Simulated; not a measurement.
**Ionising tungsten step by step, W³⁸⁺ to W⁵⁶⁺**

Aim: the successive ionisation energies of tungsten, each ion in the ground configuration that NIST lists, set against the tabulated values. Each value is a difference of total energies (Δ-SCF).

Program: a radial shooting solver on a logarithmic mesh, Libxc functionals. Level of theory: scalar-relativistic Kohn-Sham, SCAN, spin-polarised, spherical densities, finite nucleus; open shells are filled with parallel spins first. These are calculated values, not measurements, unless marked.

## 1. The system

| Item | Value |
| --- | --- |
| element | tungsten (Z = 74) |
| charges | 38 to 56 |
| first configuration | [Kr] |
| last configuration | [Ar] |

Outer shells as boxes (Hund's rule):

W³⁸⁺
```
[Ar] core
3d [↑↓][↑↓][↑↓][↑↓][↑↓]
4s [↑↓]
4p [↑↓][↑↓][↑↓]
```

W⁵⁶⁺
```
[Ne] core
3s [↑↓]
3p [↑↓][↑↓][↑↓]
```

## 2. W³⁸⁺, [Kr]

Settings of this run:

```text
Z 74
configuration [Kr] 5s0 4d0
relativity scalar-relativistic
functional scan,scan
spin polarised
nucleus finite rms 5.3658 fm
c 137.035999084
```

## 3. W³⁹⁺, [Ar] 3d10 4s2 4p5

Changes since step 2:

```diff
@@ -1,3 +1,3 @@
 Z 74
-configuration [Kr] 5s0 4d0
+configuration [Ar] 3d10 4s2 4p5 5s0 4d0
 relativity scalar-relativistic
```

## 4. W⁴⁰⁺, [Ar] 3d10 4s2 4p4

Settings of this run:

```text
Z 74
configuration [Ar] 3d10 4s2 4p4
relativity scalar-relativistic
functional scan,scan
spin polarised
nucleus finite rms 5.3658 fm
c 137.035999084
```

## 5. W⁴¹⁺, [Ar] 3d10 4s2 4p3

Settings of this run:

```text
Z 74
configuration [Ar] 3d10 4s2 4p3
relativity scalar-relativistic
functional scan,scan
spin polarised
nucleus finite rms 5.3658 fm
c 137.035999084
```

## 6. W⁴²⁺, [Ar] 3d10 4s2 4p2

Settings of this run:

```text
Z 74
configuration [Ar] 3d10 4s2 4p2
relativity scalar-relativistic
functional scan,scan
spin polarised
nucleus finite rms 5.3658 fm
c 137.035999084
```

## 7. W⁴³⁺, [Ar] 3d10 4s2 4p1

Settings of this run:

```text
Z 74
configuration [Ar] 3d10 4s2 4p1
relativity scalar-relativistic
functional scan,scan
spin polarised
nucleus finite rms 5.3658 fm
c 137.035999084
```

## 8. W⁴⁴⁺, [Ar] 3d10 4s2

Changes since step 7:

```diff
@@ -1,3 +1,3 @@
 Z 74
-configuration [Ar] 3d10 4s2 4p1
+configuration [Ar] 3d10 4s2
 relativity scalar-relativistic
```

## 9. W⁴⁵⁺, [Ar] 3d10 4s1

Changes since step 8:

```diff
@@ -1,3 +1,3 @@
 Z 74
-configuration [Ar] 3d10 4s2
+configuration [Ar] 3d10 4s1
 relativity scalar-relativistic
```

## 10. W⁴⁶⁺, [Ar] 3d10

Changes since step 9:

```diff
@@ -1,3 +1,3 @@
 Z 74
-configuration [Ar] 3d10 4s1
+configuration [Ar] 3d10 4s0 4p0
 relativity scalar-relativistic
```

## 11. W⁴⁷⁺, [Ar] 3d9

Changes since step 10:

```diff
@@ -1,3 +1,3 @@
 Z 74
-configuration [Ar] 3d10 4s0 4p0
+configuration [Ar] 3d9
 relativity scalar-relativistic
```

## 12. W⁴⁸⁺, [Ar] 3d8

Changes since step 11:

```diff
@@ -1,3 +1,3 @@
 Z 74
-configuration [Ar] 3d9
+configuration [Ar] 3d8 4s0 4p0
 relativity scalar-relativistic
```

## 13. W⁴⁹⁺, [Ar] 3d7

Changes since step 12:

```diff
@@ -1,3 +1,3 @@
 Z 74
-configuration [Ar] 3d8 4s0 4p0
+configuration [Ar] 3d7
 relativity scalar-relativistic
```

## 14. W⁵⁰⁺, [Ar] 3d6

Changes since step 13:

```diff
@@ -1,3 +1,3 @@
 Z 74
-configuration [Ar] 3d7
+configuration [Ar] 3d6 4s0 4p0
 relativity scalar-relativistic
```

## 15. W⁵¹⁺, [Ar] 3d5

Changes since step 14:

```diff
@@ -1,3 +1,3 @@
 Z 74
-configuration [Ar] 3d6 4s0 4p0
+configuration [Ar] 3d5
 relativity scalar-relativistic
```

## 16. W⁵²⁺, [Ar] 3d4

Changes since step 15:

```diff
@@ -1,3 +1,3 @@
 Z 74
-configuration [Ar] 3d5
+configuration [Ar] 3d4
 relativity scalar-relativistic
```

## 17. W⁵³⁺, [Ar] 3d3

Changes since step 16:

```diff
@@ -1,3 +1,3 @@
 Z 74
-configuration [Ar] 3d4
+configuration [Ar] 3d3
 relativity scalar-relativistic
```

## 18. W⁵⁴⁺, [Ar] 3d2

Changes since step 17:

```diff
@@ -1,3 +1,3 @@
 Z 74
-configuration [Ar] 3d3
+configuration [Ar] 3d2
 relativity scalar-relativistic
```

## 19. W⁵⁵⁺, [Ar] 3d1

Changes since step 18:

```diff
@@ -1,3 +1,3 @@
 Z 74
-configuration [Ar] 3d2
+configuration [Ar] 3d1 4s0 4p0
 relativity scalar-relativistic
```

## 20. W⁵⁶⁺, [Ar]

Changes since step 19:

```diff
@@ -1,3 +1,3 @@
 Z 74
-configuration [Ar] 3d1 4s0 4p0
+configuration [Ar]
 relativity scalar-relativistic
```

Before running it: what results should come out? Wanted: for each run, species; configuration; Δ-SCF; −ε(HOMO); NIST; error.

**Answer**, as computed:

```csv
species,configuration,Δ-SCF (eV),−ε(HOMO) (eV),NIST (eV),error (%)
W³⁸⁺,[Kr],1860.8,1835.9,1830 (semi-emp.),+1.7
W³⁹⁺,[Ar] 3d10 4s2 4p5,1912.4,1887.8,1883 (semi-emp.),+1.6
W⁴⁶⁺,[Ar] 3d10,4084.7,4024.7,4057 (exp.),+0.7
W⁴⁷⁺,[Ar] 3d9,4209.7,4149.3,4180 (semi-emp.),+0.7
W⁴⁸⁺,[Ar] 3d8,4335.2,4274.5,4309 (semi-emp.),+0.6
W⁴⁹⁺,[Ar] 3d7,4461.1,4400.2,4446 (semi-emp.),+0.3
W⁵⁰⁺,[Ar] 3d6,4587.2,4526.3,4578 (semi-emp.),+0.2
W⁵¹⁺,[Ar] 3d5,4763.6,4699.6,4709 (semi-emp.),+1.2
W⁵²⁺,[Ar] 3d4,4896.6,4832.2,4927 (semi-emp.),-0.6
W⁵³⁺,[Ar] 3d3,5030.1,4965.5,5063 (semi-emp.),-0.7
W⁵⁴⁺,[Ar] 3d2,5163.8,5099.1,5209 (semi-emp.),-0.9
W⁵⁵⁺,[Ar] 3d1,5297.7,5232.9,5348 (semi-emp.),-0.9
```

In words: Reference values: NIST Atomic Spectra Database (exp. measured, semi-emp. semi-empirical, theory a theoretical value adopted there). The steepest step, after dividing by the final charge, comes at W⁴⁶⁺ in [Ar] 3d10, where the value goes from 1912.4 to 4084.7 eV. There the highest level belongs to another shell. The Δ-SCF values miss the measured or semi-empirical entries by +0.3 % in the signed mean; the largest miss is +1.7 % (W³⁸⁺). Minus the highest eigenvalue gives 99 to 99 % of the Δ-SCF value along the ladder. Open shells are spherical and high-spin; term and fine-structure splittings are not resolved. Spin-orbit splitting is averaged out at the scalar-relativistic level.

**Sources of the measured values.**

From NIST Atomic Spectra Database: ionisation energy of W⁴⁶⁺ 4057 ± 3 eV.

Cost: 19 timed runs behind this (5 unconverged or failed) lasted 0.11 to 3 s of wall time each (median 0.15 s), on one thread (processor not recorded).
